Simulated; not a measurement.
# Excited configurations of Mn

How tightly is the outer electron of Mn held in higher orbitals? Ground state, ion and excited configurations are run in turn.

Program: a radial shooting solver on a logarithmic mesh, Libxc functionals. Level of theory: Dirac Kohn-Sham, PBE, spin-unpolarised, spherical densities, point nucleus; open shells are shared between the two j in proportion to 2j + 1. These are calculated values, not measurements, unless marked.

## 1. Starting point

| Item | Value |
| --- | --- |
| element | manganese (Z = 25) |
| charge | 0 |
| electrons | 25 |
| configuration | [Ar] 3d5 4s2 |

Outer shells as boxes (Hund's rule):

Mn
```
[Ar] core
3d [↑ ][↑ ][↑ ][↑ ][↑ ]
4s [↑↓]
```

## 2. Ground configuration: [Ar] 3d5 4s2

The run's settings:

```text
Z 25
configuration [Ar] 3d5 4s2
relativity Dirac
functional pbe,pbe
spin unpolarised
j_filling average
nucleus point
c 137.035999084
```

## 3. The ion: [Ar] 3d5 4s1

Changes since step 2:

```diff
@@ -1,3 +1,3 @@
 Z 25
-configuration [Ar] 3d5 4s2
+configuration [Ar] 3d5 4s1
 relativity Dirac
```

## 4. Outer electron in 4p: [Ar] 3d5 4s1 4p1

Changes since step 3:

```diff
@@ -1,3 +1,3 @@
 Z 25
-configuration [Ar] 3d5 4s1
+configuration [Ar] 3d5 4s1 4p1
 relativity Dirac
```

## 5. Outer electron in 4d: [Ar] 3d5 4s1 4d1

Changes since step 4:

```diff
@@ -1,3 +1,3 @@
 Z 25
-configuration [Ar] 3d5 4s1 4p1
+configuration [Ar] 3d5 4s1 4d1
 relativity Dirac
```

## 6. Outer electron in 5s: [Ar] 3d5 4s1 5s1

Changes since step 5:

```diff
@@ -1,3 +1,3 @@
 Z 25
-configuration [Ar] 3d5 4s1 4d1
+configuration [Ar] 3d5 4s1 5s1
 relativity Dirac
```

## 7. Outer electron in 5p: [Ar] 3d5 4s1 5p1

Changes since step 6:

```diff
@@ -1,3 +1,3 @@
 Z 25
-configuration [Ar] 3d5 4s1 5s1
+configuration [Ar] 3d5 4s1 5p1
 relativity Dirac
```

## 8. Outer electron in 5d: [Ar] 3d5 4s1 5d1

Changes since step 7:

```diff
@@ -1,3 +1,3 @@
 Z 25
-configuration [Ar] 3d5 4s1 5p1
+configuration [Ar] 3d5 4s1 5d1
 relativity Dirac
```

## 9. Outer electron in 5f: [Ar] 3d5 4s1 5f1

Changes since step 8:

```diff
@@ -1,3 +1,3 @@
 Z 25
-configuration [Ar] 3d5 4s1 5d1
+configuration [Ar] 3d5 4s1 5f1
 relativity Dirac
```

## 10. Outer electron in 6p: [Ar] 3d5 4s1 6p1

Changes since step 9:

```diff
@@ -1,3 +1,3 @@
 Z 25
-configuration [Ar] 3d5 4s1 5f1
+configuration [Ar] 3d5 4s1 6p1
 relativity Dirac
```

## 11. Outer electron in 7s: [Ar] 3d5 4s1 7s1

Changes since step 10:

```diff
@@ -1,3 +1,3 @@
 Z 25
-configuration [Ar] 3d5 4s1 6p1
+configuration [Ar] 3d5 4s1 7s1
 relativity Dirac
```

## 12. Outer electron in 7d: [Ar] 3d5 4s1 7d1

Changes since step 11:

```diff
@@ -1,3 +1,3 @@
 Z 25
-configuration [Ar] 3d5 4s1 7s1
+configuration [Ar] 3d5 4s1 7d1
 relativity Dirac
```

What does the calculation give? Wanted: for each run, outer orbital; excitation; binding; n*; quantum defect; <r>.

As calculated:

| outer orbital | excitation (eV) | binding (eV) | n* | quantum defect | <r> (bohr) |
| --- | --- | --- | --- | --- | --- |
| 4p | 3.857 | 4.559 | 1.727 | 2.273 | 4.261 |
| 4d | 6.773 | 1.643 | 2.877 | 1.123 | 9.798 |
| 5s | 5.864 | 2.553 | 2.309 | 2.691 | 8.416 |
| 5p | 6.568 | 1.849 | 2.713 | 2.287 | 10.81 |
| 5d | 7.375 | 1.042 | 3.614 | 1.386 | 18.40 |
| 5f | 7.784 | 0.632 | 4.640 | 0.360 | 29.24 |
| 6p | 7.359 | 1.058 | 3.586 | 2.414 | 19.93 |
| 7s | 7.582 | 0.834 | 4.038 | 2.962 | 26.72 |
| 7d | 7.927 | 0.489 | 5.274 | 1.726 | 43.82 |

**Reading.** Binding is E(ion) − E, and n* = 1/√(2·binding) in atomic units. The Δ-SCF energy to the ion that was run is 8.416 eV (NIST's first ionisation energy, to the ion's ground state: 7.434 eV, measured). Mean quantum defects: p 2.32, d 1.41, s 2.83, f 0.36. They fall with l, since high-l orbitals stay out of the core. Self-interaction in the functional shifts them, so they are the method's values and not measured ones. Spin polarisation and multiplet splitting are left out, so open shells lie too high by an amount that depends on their filling.

**Sources of the measured values.**

NIST reports: ionisation energy of Mn 7.43404 eV.

Time and hardware: 11 timed runs behind this took 0.13 to 0.3 s of wall time each (median 0.17 s), on one thread (processor not recorded).
